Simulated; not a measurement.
# Fe2Si (P-3m1): how the settings move a calculation

How sensitive is a calculation of Fe2Si (P-3m1) to its settings? A reference run comes first, then two runs with altered input.

Computed with an electronic-structure code (reference: DFT PBE, scalar-relativistic, plane waves, PAW, unless a step's input says otherwise).

2 further runs of the same task are left out: 1 that didn't finish, 1 set aside as unsound or not needed. Runs told in other sessions of the task aren't counted.

## (1) The structure to begin with

Symmetry: P-3m1, No. 164, trigonal system. Conventional cell: a = 4.052 Å, b = 4.052 Å, c = 5.085 Å, α = 90.00°, β = 90.00°, γ = 120.00°. Around Fe (site symmetry -3m) lie 8 Fe at 2.54 to 2.59 Å and 6 Si at 2.74 Å. Fe (site symmetry -3m) has 8 Fe at 2.54 to 2.74 Å and 6 Si at 2.59 Å in its first shell of neighbours. Around Si (site symmetry 3m) lie 11 Fe at 2.36 to 2.74 Å.

As a file:

```cif
data_structure
_symmetry_space_group_name_H-M 'P-3m1'
_symmetry_Int_Tables_number 164
_cell_length_a 4.0520
_cell_length_b 4.0520
_cell_length_c 5.0850
_cell_angle_alpha 90.000
_cell_angle_beta 90.000
_cell_angle_gamma 120.000
_cell_volume 72.30
loop_
_atom_site_label
_atom_site_type_symbol
_atom_site_symmetry_multiplicity
_atom_site_Wyckoff_symbol
_atom_site_fract_x
_atom_site_fract_y
_atom_site_fract_z
_atom_site_occupancy
Fe1 Fe 1 a 0.00000 0.00000 0.00000 1
Fe2 Fe 1 b 0.00000 0.00000 0.50000 1
Fe3 Fe 2 d 0.33333 0.66667 0.78000 1
Si1 Si 2 d 0.33333 0.66667 0.28000 1
```

## (2) The reference run

File input.yaml:

```yaml
crystal:
  lattice:
    - [4.0519976052, 0.0, 0.0]
    - [-2.0259988026, 3.5091328621, 0.0]
    - [0.0, 0.0, 5.0849996769]
  atoms:
    - { symbol: Fe, position: [0.0, 0.0, 0.0], spin: 2.84 }
    - { symbol: Fe, position: [0.0, 0.0, 0.5], spin: 2.13 }
    - { symbol: Fe, position: [0.3333333333, 0.6666666667, 0.78], spin: 1.62 }
    - { symbol: Fe, position: [0.6666666667, 0.3333333333, 0.22], spin: 1.62 }
    - { symbol: Si, position: [0.3333333333, 0.6666666667, 0.28] }
    - { symbol: Si, position: [0.6666666667, 0.3333333333, 0.72] }
basis:
  ecutwfc: 420
  ecutrho_ratio: 4
kpoints:
  mp_grid: { grid: [6, 6, 6] }
hamiltonian:
  xc: pbe
scf:
  occupations: { method: gaussian, width: 0.05 }
  lower_state_search: "off"
output:
  forces: true
  stress: true
  eigenvalues: true
  populations: true
magnetization:
  spin_polarized: true
relax:
  f_tol: 0.015
  max_steps: 40
  cell: { stress_tol: 0.15, fix: [volume] }
checkpoint:
  read: start.run
  write: ck
  compress: false
  write_wavefunctions: false
  write_every: 100000
```

Started as:

```sh
$ dft run input.yaml --threads 4 --pin off --max-ram 8192MiB --backend cpu --events-out ev --progress --plain --runs-dir out
```

From the output:

```text
[...]
Basis set: ecut = 420 eV, 1397 PW (Γ), exchange–correlation on 60×60×72 points (8 copies of the dense FFT grid, shifted against one another)
[...]
Magnetic group: BNS 164.85 (UNI 1315), of the structure as read, at distance tolerance 4.2e-5 Å
k-points: 34 of 216
[...]
SCF iter   1: F=—  HF=-19195.108258 eV  |F-HF|=—  |Δ(HF+E_count)|=         —  Δρ=7.15e-7 (↑3.24e-7 ↓7.15e-7)  dr2=7.15e-10  dr2_m=6.39e-11  M=7.248 μB ∫|m|=7.964 μB  β_m=0.30  ethr=3.29e-7  ⟨swp⟩=3.0  Hψ=20010  notcnv=0
[...]
preconditioner: auto → Kerker (q_TF=auto, 2.726 Å⁻¹)  [metal: Δε(μ)=0.005 eV  Ē_g=6.739 eV  σ=0.050 eV  W_gap=0.06  n_scr=22 (ndim 8)  ℏωp=27.6 eV  f_vac=0.000  D(μ)=6.96/eV (n_scr^D=96)]
[...]
SCF iter   2: F=—  HF=-19195.108264 eV  |F-HF|=—  |Δ(HF+E_count)|=   5.29e-6  Δρ=1.01e-6 (↑7.47e-7 ↓1.01e-6)  dr2=1.95e-9  dr2_m=2.54e-11  M=7.248 μB ∫|m|=7.964 μB  β_m=0.30  ethr=1.00e-12  ⟨swp⟩=6.5  Hψ=12662  notcnv=0
[...]
relax step   1: F+E_penalty+E_count = -19195.10826351 eV  Δ(F+E_penalty+E_count) = +0.000e0 eV  max|allowed force component| = 4.997e-1 eV/Å  Δτ_max = 0.0000 Å  P = -11.744 GPa  Ω = 72.304 Å³  fix = [volume]  reactions: volume -11.744 GPa  (3 SCF iters, dr2 th
[...]
relax step   2: F+E_penalty+E_count = -19195.15886058 eV  Δ(F+E_penalty+E_count) = -5.060e-2 eV  max|allowed force component| = 4.179e-1 eV/Å  Δτ_max = 0.0330 Å  P = -12.982 GPa  Ω = 72.304 Å³  energy of the carried Pulay correction = +1.029e-17 eV  fix = [vol
[...]
relax step   3: F+E_penalty+E_count = -19195.24896542 eV  Δ(F+E_penalty+E_count) = -9.010e-2 eV  max|allowed force component| = 2.865e-1 eV/Å  Δτ_max = 0.1936 Å  P = -19.938 GPa  Ω = 72.304 Å³  energy of the carried Pulay correction = -5.145e-18 eV  fix = [vol
Basis set: ecut = 420 eV, 1409 PW (Γ), exchange–correlation on 60×60×72 points (8 copies of the dense FFT grid, shifted against one another)
[...]
relax step   4: F+E_penalty+E_count = -19195.25328762 eV  Δ(F+E_penalty+E_count) = -4.322e-3 eV  max|allowed force component| = 8.240e-2 eV/Å  Δτ_max = 0.0484 Å  P = -18.828 GPa  Ω = 72.304 Å³  energy of the carried Pulay correction = +1.029e-17 eV  fix = [vol
[...]
relax step   5: F+E_penalty+E_count = -19195.27451286 eV  Δ(F+E_penalty+E_count) = -2.123e-2 eV  max|allowed force component| = 1.657e-1 eV/Å  Δτ_max = 0.0396 Å  P = -19.008 GPa  Ω = 72.304 Å³  fix = [volume]  reactions: volume -19.008 GPa  (13 SCF iters, dr2 
[...]
relax step   6: F+E_penalty+E_count = -19195.27844375 eV  Δ(F+E_penalty+E_count) = -3.931e-3 eV  max|allowed force component| = 4.425e-2 eV/Å  Δτ_max = 0.0278 Å  P = -19.359 GPa  Ω = 72.304 Å³  energy of the carried Pulay correction = -2.058e-17 eV  fix = [vol
[...]
relax step   7: F+E_penalty+E_count = -19195.27884901 eV  Δ(F+E_penalty+E_count) = -4.053e-4 eV  max|allowed force component| = 9.572e-3 eV/Å  Δτ_max = 0.0058 Å  P = -19.284 GPa  Ω = 72.304 Å³  energy of the carried Pulay correction = +1.029e-17 eV  fix = [vol
[...]
relax step   8: F+E_penalty+E_count = -19195.27885884 eV  Δ(F+E_penalty+E_count) = -9.833e-6 eV  max|allowed force component| = 9.590e-3 eV/Å  Δτ_max = 0.0000 Å  P = -19.288 GPa  Ω = 72.304 Å³  fix = [volume]  reactions: volume -19.288 GPa  stress off target b
[...]
SCF converged after 9 iterations
Magnetization: 5.1353 μB (38.5676 up, 33.4324 down)
[...]
Free energy (F): -19195.278859 eV
[...]
E sigma→0 (E₀):  -19195.276727 eV
[...]
Fermi energy:    15.983478 eV
[...]
  P = ⅓ Tr σ = -19.2878 GPa (-192.878 kbar)
[...]
--- Relaxed structure (7 steps of the walk, 7 accepted, 1 SCFs on fresh bases) ---
[...]
```

It took 44 s on 4 threads of Arm Neoverse V1, shared host; peak memory 0.57 GiB.

## (3) Changed: xc pbesol, lower_state_search left out

File input.yaml:

```yaml
crystal:
  lattice:
    - [4.069874011748, 1.249011065566e-32, -1.317316752079e-18]
    - [-2.034937005874, 3.524614284376, 6.586583760397e-19]
    - [-1.653148869134e-18, 9.246389715998e-33, 5.040427346273]
  atoms:
    - { symbol: Fe, position: [2.573537968639e-35, 1.267271976968e-34, 7.960055787221e-19], spin: 2.5 }
    - { symbol: Fe, position: [2.407412430484e-35, 4.325875771002e-35, 0.5], spin: 2.5 }
    - { symbol: Fe, position: [0.3333333333333, 0.6666666666667, 0.8173078669886], spin: 2.5 }
    - { symbol: Fe, position: [0.6666666666667, 0.3333333333333, 0.1826921330114], spin: 2.5 }
    - { symbol: Si, position: [0.3333333333333, 0.6666666666667, 0.310812201185] }
    - { symbol: Si, position: [0.6666666666667, 0.3333333333333, 0.689187798815] }
basis:
  ecutwfc: 420
  ecutrho_ratio: 4
kpoints:
  mp_grid: { grid: [6, 6, 6] }
hamiltonian:
  xc: pbesol
scf:
  occupations: { method: gaussian, width: 0.05 }
output:
  forces: true
  stress: true
magnetization:
  spin_polarized: true
```

Started as:

```sh
$ dft run input.yaml --threads 4 --pin off --max-ram 8192MiB --backend cpu --events-out ev --progress --plain --runs-dir out
```

Standard output:

```text
Warning: RAYON_NUM_THREADS=4 ignored (pool sized by the plan → 4); use --threads N
Engine: dft, aarch64-unknown-linux-gnu
Pseudopotentials: kind: paw
Pseudopotential: Fe, paw, valence charge 16, recommended cutoff 420 eV (normal), Fe.paw
Pseudopotential: Si, paw, valence charge 4, recommended cutoff 420 eV (normal), Si.paw
Functional definition: PBEsol
  exchange = pbesol_x
  correlation = pbesol_c
Crystal: 6 atoms, lattice volume = 72.304 Å³
Basis set: ecut = 420 eV, 1397 PW (Γ), exchange–correlation on 60×60×72 points (8 copies of the dense FFT grid, shifted against one another)
Bands: 50, of which v1, the nominal top of the filled ones, is band 36 counted from 1 (35 counted from 0)
Symmetry: 12 space group operations
Space group: P-3m1 (ITA 164), of the structure as read, at distance tolerance 4.2e-5 Å
Magnetic group: BNS 164.85 (UNI 1315), of the structure as read, at distance tolerance 4.2e-5 Å
k-points: 34 of 216
Non-local potential: Fe, projectors of the file, l = 0: 3, l = 1: 2, l = 2: 3, l = 3: 1
Non-local potential: Si, projectors of the file, l = 0: 2, l = 1: 2, l = 2: 2
PAW form: soft (Blöchl's): semilocal exchange-correlation on the pseudo side does not see the compensation charge
PAW frozen core: Fe, regenerated for the run's functional, and the local potential with it (the file was generated under x = pbe(κ = 0.804, μ = 0.2195149727645171), c = pbe(β = 0.06672455060314922))
PAW frozen core: Si, regenerated for the run's functional, and the local potential with it (the file was generated under x = pbe(κ = 0.804, μ = 0.2195149727645171), c = pbe(β = 0.06672455060314922))
PAW one-centre angular grid: Fe, 590 points (default); XC on 64 Gauss nodes
PAW one-centre angular grid: Si, 110 points (default); XC on 64 Gauss nodes
Initial density: superposition of atomic densities (chi_scale 0.1, normalization cell)
Starting moments: Σ|m| = 10 μB on 4 of 6 sites
Initial wavefunctions: pseudopotential atomic-orbital guess
Functional: x = pbesol(κ = 0.804, μ = 0.12345679012345678), c = pbesol(β = 0.046)
SCF iter   1: F=—  HF=-19039.317421 eV  |F-HF|=—  |Δ(HF+E_count)|=         —  Δρ=1.20e-1 (↑1.20e-1 ↓6.45e-2)  dr2=4.89e0  dr2_m=4.39e0  M=6.274 μB ∫|m|=6.875 μB  β_m=0.30  ethr=3.10e-3  ⟨swp⟩=6.0  Hψ=12079  notcnv=0  defer=2
Mixer restart at iter 1: flushing history
preconditioner: auto → Kerker (q_TF=auto, 2.726 Å⁻¹)  [metal: Δε(μ)=0.006 eV  Ē_g=7.009 eV  σ=0.050 eV  W_gap=0.07  n_scr=22 (ndim 8)  ℏωp=27.6 eV  f_vac=0.000  D(μ)=6.37/eV (n_scr^D=84)]
spin=Collinear: Kerker preconditioning applied to the charge; magnetization (m = ρ↑ − ρ↓) channel mixes plain (no charge-response kernel on spin).
SCF iter   2: F=—  HF=-19037.193029 eV  |F-HF|=—  |Δ(HF+E_count)|=    2.12e0  Δρ=3.96e-2 (↑3.92e-2 ↓3.96e-2)  dr2=5.82e-1  dr2_m=8.86e-1  M=6.972 μB ∫|m|=7.644 μB  β_m=0.38  ethr=3.10e-3  ⟨swp⟩=2.1  Hψ=5429  notcnv=0  defer=360
SCF iter   3: F=—  HF=-19038.884643 eV  |F-HF|=—  |Δ(HF+E_count)|=    1.69e0  Δρ=3.07e-2 (↑2.45e-2 ↓3.07e-2)  dr2=4.41e-1  dr2_m=4.49e-1  M=6.699 μB ∫|m|=7.448 μB  β_m=0.69  ethr=8.08e-4  ⟨swp⟩=2.4  Hψ=4646  notcnv=0  defer=360
SCF iter   4: F=—  HF=-19040.352299 eV  |F-HF|=—  |Δ(HF+E_count)|=    1.47e0  Δρ=2.74e-2 (↑2.37e-2 ↓2.74e-2)  dr2=1.66e-1  dr2_m=4.01e-1  M=5.717 μB ∫|m|=6.549 μB  β_m=0.58  ethr=6.13e-4  ⟨swp⟩=3.0  Hψ=6218  notcnv=0  defer=370
SCF iter   5: F=—  HF=-19040.326429 eV  |F-HF|=—  |Δ(HF+E_count)|=         —  Δρ=2.88e-2 (↑2.88e-2 ↓6.85e-3)  dr2=3.91e-1  dr2_m=1.45e-1  M=5.184 μB ∫|m|=5.918 μB  β_m=0.85  ethr=2.30e-4  ⟨swp⟩=3.0  Hψ=7255  notcnv=0  defer=366
Mixer restart at iter 5: flushing history
SCF iter   6: F=—  HF=-19040.421260 eV  |F-HF|=—  |Δ(HF+E_count)|=   9.48e-2  Δρ=1.97e-2 (↑1.97e-2 ↓1.84e-2)  dr2=7.20e-1  dr2_m=7.20e-3  M=5.207 μB ∫|m|=5.930 μB  β_m=0.66  ethr=2.30e-4  ⟨swp⟩=3.2  Hψ=7269  notcnv=0  defer=384
SCF iter   7: F=—  HF=-19040.294067 eV  |F-HF|=—  |Δ(HF+E_count)|=   1.27e-1  Δρ=9.51e-3 (↑9.51e-3 ↓2.78e-3)  dr2=3.53e-2  dr2_m=2.02e-2  M=5.155 μB ∫|m|=5.851 μB  β_m=0.81  ethr=2.30e-4  ⟨swp⟩=3.0  Hψ=7262  notcnv=0  defer=385
SCF iter   8: F=—  HF=-19040.289547 eV  |F-HF|=—  |Δ(HF+E_count)|=   4.52e-3  Δρ=1.64e-3 (↑1.64e-3 ↓8.23e-4)  dr2=1.53e-3  dr2_m=5.40e-4  M=5.141 μB ∫|m|=5.814 μB  β_m=0.91  ethr=4.90e-5  ⟨swp⟩=2.2  Hψ=5284  notcnv=0  defer=382
SCF iter   9: F=—  HF=-19040.290125 eV  |F-HF|=—  |Δ(HF+E_count)|=   5.79e-4  Δρ=1.13e-3 (↑9.88e-4 ↓1.13e-3)  dr2=2.19e-3  dr2_m=5.75e-5  M=5.136 μB ∫|m|=5.804 μB  β_m=0.91  ethr=2.13e-6  ⟨swp⟩=2.0  Hψ=6414  notcnv=0  defer=382
SCF iter  10: F=—  HF=-19040.289796 eV  |F-HF|=—  |Δ(HF+E_count)|=   3.30e-4  Δρ=7.52e-4 (↑7.52e-4 ↓1.97e-4)  dr2=4.36e-4  dr2_m=7.87e-5  M=5.137 μB ∫|m|=5.805 μB  β_m=0.91  ethr=2.13e-6  ⟨swp⟩=2.0  Hψ=5947  notcnv=0  defer=382
SCF iter  11: F=—  HF=-19040.289780 eV  |F-HF|=—  |Δ(HF+E_count)|=   1.57e-5  Δρ=3.55e-4 (↑3.55e-4 ↓2.17e-4)  dr2=1.32e-4  dr2_m=1.57e-5  M=5.137 μB ∫|m|=5.805 μB  β_m=0.79  ethr=6.05e-7  ⟨swp⟩=2.0  Hψ=4627  notcnv=0  defer=382
SCF iter  12: F=—  HF=-19040.289748 eV  |F-HF|=—  |Δ(HF+E_count)|=   3.21e-5  Δρ=1.55e-4 (↑1.55e-4 ↓9.14e-5)  dr2=1.84e-5  dr2_m=4.10e-6  M=5.135 μB ∫|m|=5.802 μB  β_m=0.83  ethr=1.83e-7  ⟨swp⟩=2.0  Hψ=5267  notcnv=0  defer=382
SCF iter  13: F=—  HF=-19040.289742 eV  |F-HF|=—  |Δ(HF+E_count)|=   5.85e-6  Δρ=4.90e-5 (↑2.92e-5 ↓4.90e-5)  dr2=2.64e-6  dr2_m=3.84e-7  M=5.135 μB ∫|m|=5.802 μB  β_m=0.87  ethr=2.55e-8  ⟨swp⟩=2.0  Hψ=4240  notcnv=0  defer=382
SCF iter  14: F=—  HF=-19040.289742 eV  |F-HF|=—  |Δ(HF+E_count)|=   1.66e-7  Δρ=6.47e-6 (↑3.96e-6 ↓6.47e-6)  dr2=3.22e-8  dr2_m=1.36e-8  M=5.135 μB ∫|m|=5.802 μB  β_m=0.93  ethr=3.67e-9  ⟨swp⟩=2.0  Hψ=4573  notcnv=0  defer=382
SCF iter  15: F=—  HF=-19040.289742 eV  |F-HF|=—  |Δ(HF+E_count)|=   2.25e-8  Δρ=6.54e-6 (↑5.94e-6 ↓6.54e-6)  dr2=9.36e-8  dr2_m=9.81e-10  M=5.135 μB ∫|m|=5.802 μB  β_m=0.93  ethr=4.47e-11  ⟨swp⟩=2.0  Hψ=5849  notcnv=0  defer=382
SCF iter  16: F=-19040.289742 eV  HF=-19040.289742 eV  |F-HF|=9.34e-8  |Δ(HF+E_count)|=   7.02e-9  Δρ=5.73e-6 (↑4.77e-6 ↓5.73e-6)  dr2=9.40e-8  dr2_m=4.00e-10  M=5.135 μB ∫|m|=5.802 μB  ethr=4.47e-11  ⟨swp⟩=2.0  Hψ=9548  notcnv=0
SCF 1 converged in 16 iterations: F = -19040.289742 eV  dr2 = 9.40e-8
SCF converged after 16 iterations
Magnetization: 5.1352 μB (38.5676 up, 33.4324 down)
Absolute magnetization: 5.8025 μB (∫|ρ↑−ρ↓|, with the PAW one-centre terms)
Spin contamination: 0.1190 ħ² per cell (⟨S²⟩ above its minimum at these occupations)
Per-site moments (μB) at R_I (Å): [(2.720564565407993, 1.0395881401688063), (0.7818320749606409, 1.0395881401688063), (0.9506720972604983, 1.00520783960497), (0.9506720972604981, 1.00520783960497), (-0.06061975486153697, 1.00520783960497), (-0.0606197548615369, 1.00520783960497)]
Free energy (F): -19040.289742 eV
Harris-Foulkes:  -19040.289742 eV  (|F-HF|=9.34e-8)
Internal energy: -19040.285504 eV  (E = F + TS)
E sigma→0 (E₀):  -19040.287623 eV
Entropy (-TS):   -0.004238 eV (-0.706 meV/atom)
Fermi energy:    15.855414 eV
--- Per-component energies (eV) ---
  E_band       = -937.842518
  E_kinetic    = 1491.751922
  E_local      = -10209.566310  (includes V_loc(G=0)·N_el)
  E_nonlocal   = 923.365113
  E_hartree    = 4375.622538
  E_xc         = -579.861462
  E_vxc        = -702.213055  (∫ρ·V_xc dr)
  E_paw        = -6335.566206  (= ΣΔE_a)
  E_vpaw       = -1192.433809  (= ΣTr[D̂ρ^β])
  E_aug_tail   = 0.003308  (compensation charges beyond the density's cutoff)
  E_ewald      = -8706.814335
  E_core_change = 0.779928  (= ΣΔE_core)
  E_smearing   = -0.004238  (= −TS)
  E_closure    = -0.000000  (closes the sum)
  Σ components = -19040.289742   (vs F -19040.289742, Δ=0.00e0)
--- Forces (eV/Å), atoms counted from 1 ---
  atom   1  Fe     0.00000000    -0.00000000     0.00000000
  atom   2  Fe     0.00000000    -0.00000000     0.00000000
  atom   3  Fe    -0.00000000     0.00000000     0.04281567
  atom   4  Fe     0.00000000    -0.00000000    -0.04281567
  atom   5  Si     0.00000000    -0.00000000    -0.03998100
  atom   6  Si    -0.00000000     0.00000000     0.03998100
  max |Σ_I F_I| component: 9.25e-18 eV/Å
--- Stress (GPa, compression-positive) ---
      -26.083123      -0.000000       0.000000
       -0.000000     -26.083123      -0.000000
        0.000000      -0.000000     -26.131304
  P = ⅓ Tr σ = -26.0992 GPa (-260.992 kbar)
```

Wall time 9 s (4 threads of Arm Neoverse V1, shared host); peak memory 0.57 GiB.

Total energies don't compare across a change of functional; the pressure goes from -19.3 to -26.1 GPa, the absolute moment goes from 5.87 to 5.80 μB and the largest force goes from 0.01 to 0.04 eV/Å. The search for lower states changed too.

(Part 1 of 2 ends here.)
